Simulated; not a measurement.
# TiCo2: tests of the settings, part 4 of 4

This session on TiCo2 sets out to test the mixing preconditioner.

DFT r2SCAN, scalar-relativistic, plane waves, PAW. The steps go on from the part before.

## 6. Mixing preconditioner set to local-kerker

input.yaml reads:

```yaml
crystal:
  lattice:
    - [0.0, 3.352, 3.352]
    - [3.352, 0.0, 3.352]
    - [3.352, 3.352, 0.0]
  atoms:
    - { symbol: Ti, position: [0.5, 0.5, 0.5], spin: -0.73 }
    - { symbol: Ti, position: [0.75, 0.75, 0.75], spin: -0.73 }
    - { symbol: Co, position: [0.125, 0.125, 0.125], spin: 1.71 }
    - { symbol: Co, position: [0.625, 0.125, 0.125], spin: 1.71 }
    - { symbol: Co, position: [0.125, 0.125, 0.625], spin: 1.71 }
    - { symbol: Co, position: [0.125, 0.625, 0.125], spin: 1.71 }
basis:
  ecutwfc: 500
kpoints:
  mp_grid: { grid: [10, 10, 10] }
hamiltonian:
  xc: r2scan
scf:
  occupations: { method: gaussian, width: 0.1 }
  mixing: { preconditioner: local_kerker }
  max_iter: 120
  lower_state_search: "off"
  initial_density: { chi_scale: 0, normalization: atom }
output:
  forces: true
  stress: true
  eigenvalues: true
  populations: true
magnetization:
  spin_polarized: true
```

Launch:

```bash
$ dft run input.yaml --threads 1 --pin off --max-ram 2560MiB --backend cpu --events-out ev --progress --plain --runs-dir out
```

The program printed:

```text
Warning: RAYON_NUM_THREADS=1 ignored (pool sized by the plan → 1); use --threads N
Engine: dft, x86_64-unknown-linux-gnu
Pseudopotentials: kind: paw
Pseudopotential: Ti, paw, valence charge 12, recommended cutoff 500 eV (meta_gga), Ti.paw
Pseudopotential: Co, paw, valence charge 17, recommended cutoff 500 eV (meta_gga), Co.paw
Functional definition: r2SCAN
  parameter k0 = 0.174
  parameter k1 = 0.065
  parameter a1 = 4.9479
  exchange = r2scan_x(k0 = k0, k1 = k1, a1 = a1)
  correlation = r2scan_c
Crystal: 6 atoms, lattice volume = 75.326 Å³
Basis set: ecut = 500 eV, 1917 PW (Γ), exchange–correlation on 144×144×144 points (64 copies of the dense FFT grid, shifted against one another)
Bands: 61, of which v1, the nominal top of the filled ones, is band 46 counted from 1 (45 counted from 0)
Symmetry: 48 space group operations
Space group: Fd-3m (ITA 227), of the structure as read, at distance tolerance 4.2e-5 Å
Magnetic group: BNS 227.128 (UNI 1630), of the structure as read, at distance tolerance 4.2e-5 Å
k-points: 47 of 1000
Non-local potential: Ti, projectors of the file, l = 0: 3, l = 1: 2, l = 2: 3, l = 3: 1
Non-local potential: Co, projectors of the file, l = 0: 3, l = 1: 2, l = 2: 3, l = 3: 1
PAW form: soft (Blöchl's): semilocal exchange-correlation on the pseudo side does not see the compensation charge
PAW frozen core: Ti, regenerated for the run's functional (the file was generated under x = pbe(κ = 0.804, μ = 0.2195149727645171), c = pbe(β = 0.06672455060314922))
PAW frozen core: Co, regenerated for the run's functional (the file was generated under x = pbe(κ = 0.804, μ = 0.2195149727645171), c = pbe(β = 0.06672455060314922))
PAW one-centre angular grid: Ti, 590 points (default); XC on 160 Gauss nodes
PAW one-centre angular grid: Co, 590 points (default); XC on 160 Gauss nodes
Initial density: superposition of atomic densities (neutral atoms: chi_scale 0, normalization atom)
Starting moments: Σ|m| = 8.3 μB on 6 of 6 sites
Initial wavefunctions: pseudopotential atomic-orbital guess
Functional: x = r2scan, c = r2scan; τ floored in thin density (d = 2e-4 eV/Å³)
spin=Collinear: local-Kerker preconditioning applied to the charge; magnetization (m = ρ↑ − ρ↓) channel mixes plain (no charge-response kernel on spin).
SCF iter   1: F=-25504.224457 eV  HF=-25539.401296 eV  |F-HF|=3.52e1  |Δ(HF+E_count)|=         —  Δρ=1.46e-1 (↑4.22e-2 ↓1.46e-1)  dr2=3.96e1  dr2_τ=4.32e-1  dr2_m=2.65e0  M=2.881 μB ∫|m|=4.669 μB  β_m=0.30  ethr=3.10e-3  ⟨swp⟩=4.8  Hψ=17207  notcnv=0  defer=37
SCF iter   2: F=-25521.646531 eV  HF=-25537.092034 eV  |F-HF|=1.54e1  |Δ(HF+E_count)|=    2.31e0  Δρ=1.11e-1 (↑8.04e-2 ↓1.11e-1)  dr2=1.81e1  dr2_τ=1.73e-1  dr2_m=2.79e-1  M=4.287 μB ∫|m|=7.314 μB  β_m=1.00  ethr=3.10e-3  ⟨swp⟩=3.0  Hψ=10909  notcnv=0  defer=724  κ⁻¹=1.0e0(r=1)
SCF iter   3: F=-25533.622876 eV  HF=-25536.311626 eV  |F-HF|=2.69e0  |Δ(HF+E_count)|=   7.80e-1  Δρ=3.30e-2 (↑1.85e-2 ↓3.30e-2)  dr2=3.38e0  dr2_τ=1.55e-1  dr2_m=1.58e-1  M=3.582 μB ∫|m|=6.731 μB  β_m=0.30  ethr=3.10e-3  ⟨swp⟩=2.8  Hψ=9830  notcnv=0  defer=546  κ⁻¹=3.1e-3(r=2)
SCF iter   4: F=-25530.398985 eV  HF=-25536.441819 eV  |F-HF|=6.04e0  |Δ(HF+E_count)|=   1.30e-1  Δρ=6.23e-2 (↑2.15e-2 ↓6.23e-2)  dr2=6.95e0  dr2_τ=7.48e-2  dr2_m=3.46e-1  M=4.102 μB ∫|m|=8.246 μB  β_m=1.00  ethr=3.10e-3  ⟨swp⟩=3.1  Hψ=10165  notcnv=0  defer=596  κ⁻¹=6.7e-5(r=3)
SCF iter   5: F=-25536.110945 eV  HF=-25536.095006 eV  |F-HF|=1.59e-2  |Δ(HF+E_count)|=   3.47e-1  Δρ=1.56e-2 (↑9.84e-3 ↓1.56e-2)  dr2=2.06e-1  dr2_τ=2.85e-2  dr2_m=8.99e-2  M=3.714 μB ∫|m|=7.788 μB  β_m=0.30  ethr=3.10e-3  ⟨swp⟩=2.6  Hψ=8446  notcnv=0  defer=591  κ⁻¹=3.4e-5(r=4)
SCF iter   6: F=-25535.708578 eV  HF=-25536.217531 eV  |F-HF|=5.09e-1  |Δ(HF+E_count)|=   1.23e-1  Δρ=2.30e-2 (↑5.38e-3 ↓2.30e-2)  dr2=6.73e-1  dr2_τ=4.81e-3  dr2_m=6.76e-2  M=3.668 μB ∫|m|=7.685 μB  β_m=0.30  ethr=2.24e-4  ⟨swp⟩=2.7  Hψ=9466  notcnv=0  defer=600  κ⁻¹=4.9e-6(r=5)
SCF iter   7: F=-25536.175555 eV  HF=-25536.237862 eV  |F-HF|=6.23e-2  |Δ(HF+E_count)|=   2.03e-2  Δρ=8.61e-3 (↑3.13e-3 ↓8.61e-3)  dr2=1.34e-1  dr2_τ=3.61e-3  dr2_m=7.55e-3  M=3.749 μB ∫|m|=7.859 μB  β_m=1.00  ethr=2.24e-4  ⟨swp⟩=2.0  Hψ=6599  notcnv=0  defer=600  κ⁻¹=1.3e-6(r=6)
SCF iter   8: F=-25536.254594 eV  HF=-25536.275026 eV  |F-HF|=2.04e-2  |Δ(HF+E_count)|=   3.72e-2  Δρ=5.73e-3 (↑5.73e-3 ↓2.59e-3)  dr2=5.05e-2  dr2_τ=3.36e-4  dr2_m=5.45e-3  M=3.761 μB ∫|m|=7.982 μB  β_m=1.00  ethr=1.46e-4  ⟨swp⟩=1.8  Hψ=5963  notcnv=0  defer=600  κ⁻¹=9.2e-9(r=7)
SCF iter   9: F=-25536.300663 eV  HF=-25536.284582 eV  |F-HF|=1.61e-2  |Δ(HF+E_count)|=   9.56e-3  Δρ=5.84e-3 (↑3.17e-3 ↓5.84e-3)  dr2=9.25e-3  dr2_τ=3.88e-4  dr2_m=1.38e-2  M=3.840 μB ∫|m|=8.174 μB  β_m=1.00  ethr=5.49e-5  ⟨swp⟩=1.9  Hψ=6852  notcnv=0  defer=600  κ⁻¹=7.3e-9(r=8)
SCF iter  10: F=-25536.308172 eV  HF=-25536.292009 eV  |F-HF|=1.62e-2  |Δ(HF+E_count)|=   7.43e-3  Δρ=3.90e-3 (↑7.46e-4 ↓3.90e-3)  dr2=1.05e-2  dr2_τ=1.26e-4  dr2_m=3.28e-3  M=3.887 μB ∫|m|=8.261 μB  β_m=1.00  ethr=1.01e-5  ⟨swp⟩=1.9  Hψ=7204  notcnv=0  defer=600  κ⁻¹=1.5e-8(r=8)
SCF iter  11: F=-25536.319405 eV  HF=-25536.302344 eV  |F-HF|=1.71e-2  |Δ(HF+E_count)|=   1.03e-2  Δρ=2.56e-3 (↑4.68e-4 ↓2.56e-3)  dr2=3.81e-3  dr2_τ=1.05e-4  dr2_m=1.30e-3  M=3.922 μB ∫|m|=8.301 μB  β_m=1.20  ethr=1.01e-5  ⟨swp⟩=1.9  Hψ=6934  notcnv=0  defer=595
Mixer restart at iter 11: flushing history
spin-set hold released at iteration 11 (site moments contracting): the magnetisation degrees of freedom join the quasi-Newton model from the next iteration; the mixer history was flushed
SCF iter  12: F=-25536.325818 eV  HF=-25536.310650 eV  |F-HF|=1.52e-2  |Δ(HF+E_count)|=   8.31e-3  Δρ=1.25e-3 (↑6.03e-4 ↓1.25e-3)  dr2=2.95e-4  dr2_τ=2.43e-5  dr2_m=4.02e-4  M=3.946 μB ∫|m|=8.329 μB  β_m=1.20  ethr=4.15e-6  ⟨swp⟩=2.0  Hψ=7312  notcnv=0  defer=585  κ⁻¹=1.0e0(r=1)
SCF iter  13: F=-25536.328314 eV  HF=-25536.319196 eV  |F-HF|=9.12e-3  |Δ(HF+E_count)|=   8.55e-3  Δρ=2.39e-3 (↑5.99e-4 ↓2.39e-3)  dr2=3.40e-3  dr2_τ=2.18e-5  dr2_m=1.02e-3  M=3.990 μB ∫|m|=8.376 μB  β_m=1.20  ethr=3.21e-7  ⟨swp⟩=2.1  Hψ=10166  notcnv=0  defer=572  κ⁻¹=2.9e-2(r=2)
SCF iter  14: F=-25536.328818 eV  HF=-25536.319858 eV  |F-HF|=8.96e-3  |Δ(HF+E_count)|=   6.61e-4  Δρ=2.34e-3 (↑6.14e-4 ↓2.34e-3)  dr2=3.23e-3  dr2_τ=2.08e-5  dr2_m=9.70e-4  M=3.993 μB ∫|m|=8.378 μB  β_m=1.20  ethr=3.21e-7  ⟨swp⟩=1.0  Hψ=5767  notcnv=0  defer=570  κ⁻¹=3.2e-5(r=3)
SCF iter  15: F=-25536.334032 eV  HF=-25536.326792 eV  |F-HF|=7.24e-3  |Δ(HF+E_count)|=   6.93e-3  Δρ=1.90e-3 (↑6.65e-4 ↓1.90e-3)  dr2=1.68e-3  dr2_τ=1.52e-5  dr2_m=6.25e-4  M=4.026 μB ∫|m|=8.395 μB  β_m=1.20  ethr=3.21e-7  ⟨swp⟩=2.0  Hψ=9685  notcnv=0  defer=570  κ⁻¹=1.1e-5(r=4)
SCF iter  16: F=-25536.338425 eV  HF=-25536.332936 eV  |F-HF|=5.49e-3  |Δ(HF+E_count)|=   6.14e-3  Δρ=1.52e-3 (↑6.23e-4 ↓1.52e-3)  dr2=9.41e-4  dr2_τ=1.14e-5  dr2_m=3.30e-4  M=4.059 μB ∫|m|=8.405 μB  β_m=1.20  ethr=3.21e-7  ⟨swp⟩=2.0  Hψ=10188  notcnv=0  defer=550  κ⁻¹=1.1e-5(r=5)
SCF iter  17: F=-25536.337611 eV  HF=-25536.332555 eV  |F-HF|=5.06e-3  |Δ(HF+E_count)|=   3.82e-4  Δρ=2.36e-3 (↑5.10e-4 ↓2.36e-3)  dr2=2.95e-3  dr2_τ=2.35e-5  dr2_m=1.18e-3  M=4.059 μB ∫|m|=8.363 μB  β_m=1.20  ethr=3.21e-7  ⟨swp⟩=2.0  Hψ=8887  notcnv=0  defer=540  κ⁻¹=6.2e-6(r=6)
SCF iter  18: F=-25536.345063 eV  HF=-25536.343227 eV  |F-HF|=1.84e-3  |Δ(HF+E_count)|=   1.07e-2  Δρ=1.34e-3 (↑2.82e-4 ↓1.34e-3)  dr2=1.62e-3  dr2_τ=8.66e-6  dr2_m=2.23e-4  M=4.118 μB ∫|m|=8.346 μB  β_m=1.20  ethr=3.21e-7  ⟨swp⟩=2.9  Hψ=10738  notcnv=0  defer=529  κ⁻¹=5.7e-6(r=7)
SCF iter  19: F=-25536.347948 eV  HF=-25536.347625 eV  |F-HF|=3.23e-4  |Δ(HF+E_count)|=   4.40e-3  Δρ=4.79e-4 (↑4.79e-4 ↓4.29e-4)  dr2=3.18e-4  dr2_τ=3.44e-6  dr2_m=4.35e-5  M=4.145 μB ∫|m|=8.332 μB  β_m=1.20  ethr=3.21e-7  ⟨swp⟩=2.3  Hψ=10572  notcnv=0  defer=517  κ⁻¹=5.1e-6(r=8)
SCF iter  20: F=-25536.348221 eV  HF=-25536.348172 eV  |F-HF|=4.87e-5  |Δ(HF+E_count)|=   5.47e-4  Δρ=3.03e-4 (↑2.65e-4 ↓3.03e-4)  dr2=7.61e-6  dr2_τ=9.91e-7  dr2_m=4.58e-5  M=4.148 μB ∫|m|=8.350 μB  β_m=1.20  ethr=3.21e-7  ⟨swp⟩=2.0  Hψ=8838  notcnv=0  defer=517  κ⁻¹=7.3e-6(r=8)
SCF iter  21: F=-25536.348014 eV  HF=-25536.347911 eV  |F-HF|=1.03e-4  |Δ(HF+E_count)|=   2.61e-4  Δρ=5.00e-4 (↑2.66e-4 ↓5.00e-4)  dr2=3.46e-5  dr2_τ=1.99e-6  dr2_m=9.15e-5  M=4.131 μB ∫|m|=8.362 μB  β_m=1.20  ethr=8.27e-9  ⟨swp⟩=3.4  Hψ=12904  notcnv=0  defer=520  κ⁻¹=1.1e-5(r=8)
SCF iter  22: F=-25536.348194 eV  HF=-25536.348167 eV  |F-HF|=2.70e-5  |Δ(HF+E_count)|=   2.56e-4  Δρ=2.20e-4 (↑1.51e-4 ↓2.20e-4)  dr2=2.91e-6  dr2_τ=5.39e-7  dr2_m=2.10e-5  M=4.136 μB ∫|m|=8.354 μB  β_m=1.20  ethr=8.27e-9  ⟨swp⟩=2.9  Hψ=10373  notcnv=0  defer=520  κ⁻¹=5.2e-5(r=8)
SCF iter  23: F=-25536.348232 eV  HF=-25536.348231 eV  |F-HF|=5.08e-7  |Δ(HF+E_count)|=   6.41e-5  Δρ=5.36e-5 (↑2.03e-5 ↓5.36e-5)  dr2=1.07e-6  dr2_τ=2.71e-8  dr2_m=6.88e-7  M=4.139 μB ∫|m|=8.342 μB  β_m=1.20  ethr=3.16e-9  ⟨swp⟩=3.1  Hψ=11183  notcnv=0  defer=520  κ⁻¹=1.1e-5(r=8)
SCF iter  24: F=-25536.348232 eV  HF=-25536.348231 eV  |F-HF|=1.03e-6  |Δ(HF+E_count)|=   3.46e-8  Δρ=3.14e-5 (↑1.53e-5 ↓3.14e-5)  dr2=2.13e-7  dr2_τ=1.45e-8  dr2_m=3.12e-7  M=4.138 μB ∫|m|=8.341 μB  β_m=1.20  ethr=1.17e-9  ⟨swp⟩=2.5  Hψ=8708  notcnv=0  defer=520  κ⁻¹=3.2e-6(r=8)
SCF iter  25: F=-25536.348232 eV  HF=-25536.348232 eV  |F-HF|=5.58e-7  |Δ(HF+E_count)|=   6.81e-7  Δρ=1.20e-5 (↑6.12e-6 ↓1.20e-5)  dr2=3.67e-8  dr2_τ=3.09e-9  dr2_m=4.53e-8  M=4.138 μB ∫|m|=8.343 μB  β_m=1.20  ethr=1.09e-10  ⟨swp⟩=10.6  Hψ=23050  notcnv=0  κ⁻¹=1.7e-6(r=8)
SCF iter  26: F=-25536.348233 eV  HF=-25536.348233 eV  |F-HF|=2.63e-8  |Δ(HF+E_count)|=   6.84e-7  Δρ=6.75e-6 (↑2.83e-6 ↓6.75e-6)  dr2=2.94e-8  dr2_τ=4.75e-10  dr2_m=9.45e-9  M=4.138 μB ∫|m|=8.344 μB  ethr=3.99e-11  ⟨swp⟩=5.0  Hψ=20573  notcnv=0
SCF 1 converged in 26 iterations: F = -25536.348233 eV  dr2 = 2.94e-8
this state was not tested for a lower state beside it, because the mixer in use, unlike msr1, does not test its closes by its own steps (another_mixer; see scf.mixing.algorithm and scf.lower_state_search)
SCF converged after 26 iterations
Magnetization: 4.1377 μB (48.0689 up, 43.9311 down)
Absolute magnetization: 8.3453 μB (∫|ρ↑−ρ↓|, with the PAW one-centre terms)
Spin contamination: 1.2115 ħ² per cell (⟨S²⟩ above its minimum at these occupations)
Per-site moments (μB) at R_I (Å): [(-0.6650090080113792, 1.1464742744061027), (-0.6650090080113794, 1.1464742744061027), (1.5542471335803454, 0.9777165463466391), (1.5542471335803463, 0.9777165463466391), (1.5542471335803478, 0.9777165463466391), (1.5542471335803476, 0.9777165463466391)]
Free energy (F): -25536.348233 eV
Harris-Foulkes:  -25536.348233 eV  (|F-HF|=2.63e-8)
Internal energy: -25536.327737 eV  (E = F + TS)
E sigma→0 (E₀):  -25536.337985 eV
Entropy (-TS):   -0.020496 eV (-3.416 meV/atom)
Fermi energy:    17.249663 eV
--- Per-component energies (eV) ---
  E_band       = -1452.067905
  E_kinetic    = 2367.433426
  E_local      = -14358.482505  (includes V_loc(G=0)·N_el)
  E_nonlocal   = 1827.354764
  E_hartree    = 6103.027534
  E_xc         = -820.306133
  E_vxc        = -1191.422344  (∫ρ·V_xc dr)
  E_paw        = -8202.779339  (= ΣΔE_a)
  E_vpaw       = -2380.726813  (= ΣTr[D̂ρ^β])
  E_aug_tail   = 0.000334  (compensation charges beyond the density's cutoff)
  E_vtau       = 77.745361  (kinetic-family band-sum trace: ∫τ·v_τ [+ j·A + Jᵃ·Aᵃ] dr)
  E_ewald      = -12450.888079
  E_core_change = -1.687739  (= ΣΔE_core)
  E_smearing   = -0.020496  (= −TS)
  E_closure    = -0.000000  (closes the sum)
  Σ components = -25536.348233   (vs F -25536.348233, Δ=0.00e0)
--- Forces (eV/Å), atoms counted from 1 ---
  atom   1  Ti    -0.00000000    -0.00000000     0.00000000
  atom   2  Ti    -0.00000000     0.00000000     0.00000000
  atom   3  Co     0.00000000    -0.00000000    -0.00000000
  atom   4  Co     0.00000000     0.00000000    -0.00000000
  atom   5  Co     0.00000000    -0.00000000     0.00000000
  atom   6  Co     0.00000000    -0.00000000    -0.00000000
  max |Σ_I F_I| component: 2.60e-18 eV/Å
--- Stress (GPa, compression-positive) ---
       -1.322860       0.000000      -0.000000
        0.000000      -1.322860      -0.000000
        0.000000      -0.000000      -1.322860
  P = ⅓ Tr σ = -1.3229 GPa (-13.229 kbar)
--- Band table (eV; the first three rows and the last of 94) ---
  k-point 0 ↑: bands = ["-83.0244", "-82.9607", "-82.9607", "-82.9607", "-45.0331", "-44.8951", "-44.8951", "-44.8951", "-44.8534", "-44.8534", "-44.7033", "-44.7033", "-44.7033", "-44.5933", "-44.5933", "-44.5933", "-42.0173", "-41.9358", "-17.2487", "-17.2487", "-17.2487", "-17.0675", "-17.0675", "-17.0675", "8.5293", "11.4422", "12.0533", "12.0533", "12.0533", "12.8618", "12.8618", "12.8618", "13.1377", "13.1377", "14.7821", "14.7821", "14.8040", "14.8040", "14.8040", "15.1535", "15.1535", "15.1535", "15.9357", "15.9357", "16.4444", "16.4444", "16.4444", "16.5344", "16.5344", "16.5344", "18.1395", "18.1395", "18.1395", "18.2532", "19.9086", "19.9086", "22.9871", "22.9871", "22.9871", "25.0212", "25.0212"]
  k-point 1 ↑: bands = ["-83.0233", "-82.9618", "-82.9607", "-82.9607", "-45.0262", "-44.8932", "-44.8922", "-44.8922", "-44.8518", "-44.8518", "-44.7067", "-44.7067", "-44.7033", "-44.6025", "-44.5945", "-44.5945", "-42.0156", "-41.9373", "-17.2507", "-17.2507", "-17.2482", "-17.0686", "-17.0654", "-17.0654", "8.6444", "11.4912", "12.0626", "12.0875", "12.0875", "12.8319", "12.8900", "12.8900", "13.1609", "13.1609", "14.6893", "14.6893", "14.7848", "14.7848", "14.8000", "15.0386", "15.0896", "15.0896", "15.8726", "15.8726", "16.3278", "16.3278", "16.4038", "16.4444", "16.8724", "16.8724", "17.4617", "18.1062", "18.1062", "18.8929", "19.8905", "19.8905", "22.3692", "22.8835", "22.8835", "25.0903", "25.0903"]
  k-point 2 ↑: bands = ["-83.0200", "-82.9651", "-82.9607", "-82.9607", "-45.0080", "-44.8860", "-44.8851", "-44.8851", "-44.8457", "-44.8457", "-44.7168", "-44.7168", "-44.7033", "-44.6290", "-44.5977", "-44.5977", "-42.0110", "-41.9415", "-17.2558", "-17.2558", "-17.2476", "-17.0708", "-17.0603", "-17.0603", "8.9804", "11.6145", "12.0966", "12.1837", "12.1837", "12.7502", "12.9635", "12.9635", "13.2405", "13.2405", "14.4356", "14.4356", "14.7252", "14.7444", "14.7444", "14.7897", "14.9515", "14.9515", "15.6001", "15.6001", "15.8070", "16.4441", "16.6292", "16.6292", "17.0757", "17.2081", "17.2081", "18.0217", "18.0217", "19.4680", "19.8550", "19.8550", "21.3765", "22.5473", "22.5473", "24.8221", "24.8221"]
  k-point 46 ↓: bands = ["-80.5233", "-80.5233", "-80.4882", "-80.4882", "-42.7388", "-42.7388", "-42.4879", "-42.4879", "-42.3939", "-42.3939", "-42.3427", "-42.3427", "-42.3382", "-42.3382", "-42.2755", "-42.2755", "-42.2048", "-42.2048", "-18.0609", "-18.0609", "-17.9231", "-17.9231", "-17.7845", "-17.7845", "11.5441", "11.5441", "12.7269", "12.7269", "14.0587", "14.0587", "14.2558", "14.2558", "14.8180", "14.8180", "15.0833", "15.0833", "15.2470", "15.2470", "15.6265", "15.6265", "15.8244", "15.8244", "16.7029", "16.7029", "17.7809", "17.7809", "17.8457", "17.8457", "18.1075", "18.1075", "18.5079", "18.5079", "19.2374", "19.2374", "19.3097", "19.3097", "19.5461", "19.5461", "22.9902", "22.9902", "26.2649"]
--- Löwdin populations: 6 sites ---
  site symbol       q [e]    m [muB]
     0     Ti     11.8268    -0.8271
     1     Ti     11.8268    -0.8271
     2     Co     16.7685     1.5361
     3     Co     16.7685     1.5361
     4     Co     16.7685     1.5361
     5     Co     16.7685     1.5361
  spilling = 0.013833 (of n_electrons = 92.000000)
```

Wall time 1.8 min (1 thread of Intel Xeon at 2.70GHz, shared host); peak memory 0.84 GiB.

Read-out: -4256.0563 eV/atom at zero smearing, pressure -1.32 GPa and no gap on the mesh. Site moments in spheres: Ti -0.67 (×2), Co +1.55 (×4) μB; cell moment 4.14 μB. The log warns that the state wasn't tested for a lower one.

## 7. What the mixing preconditioner changes

All start from plain superposed atomic densities.

```
mixing preconditioner  converged  SCF cycles  energy above the lowest (meV/atom)  CPU time
                 none        yes          26                                0.00   2.2 min
               kerker        yes          28                                0.00   1.9 min
                 ldos        yes          31                                0.00   2.1 min
         local-kerker        yes          26                                0.00   1.8 min
```

CPU times come from a shared host, so they are rough.

Residual dr2 (eV) at cycles 1, 3, 5 and 9:

```
mixing preconditioner        1        3        5        9
                 none  4.0e+01  1.3e+01  1.6e+01  2.2e-02
               kerker  4.0e+01  4.2e+00  5.4e+00  2.3e-01
                 ldos  4.0e+01  4.8e+00  1.3e+00  1.5e-02
         local-kerker  4.0e+01  3.4e+00  2.1e-01  9.2e-03
```

## 8. What came out

The summary covers parts 1 to 4.

| quantity | value |
| --- | --- |
| fewest cycles, mixing preconditioner | 26 with none and local-kerker |

**Reading.** For the mixing preconditioner, the fewest cycles, 26, come with none and local-kerker; the most, 31, with ldos. The converged energies agree, as they must where the state is the same. Other magnetic orders or occupations could lie lower; they were not searched in full.
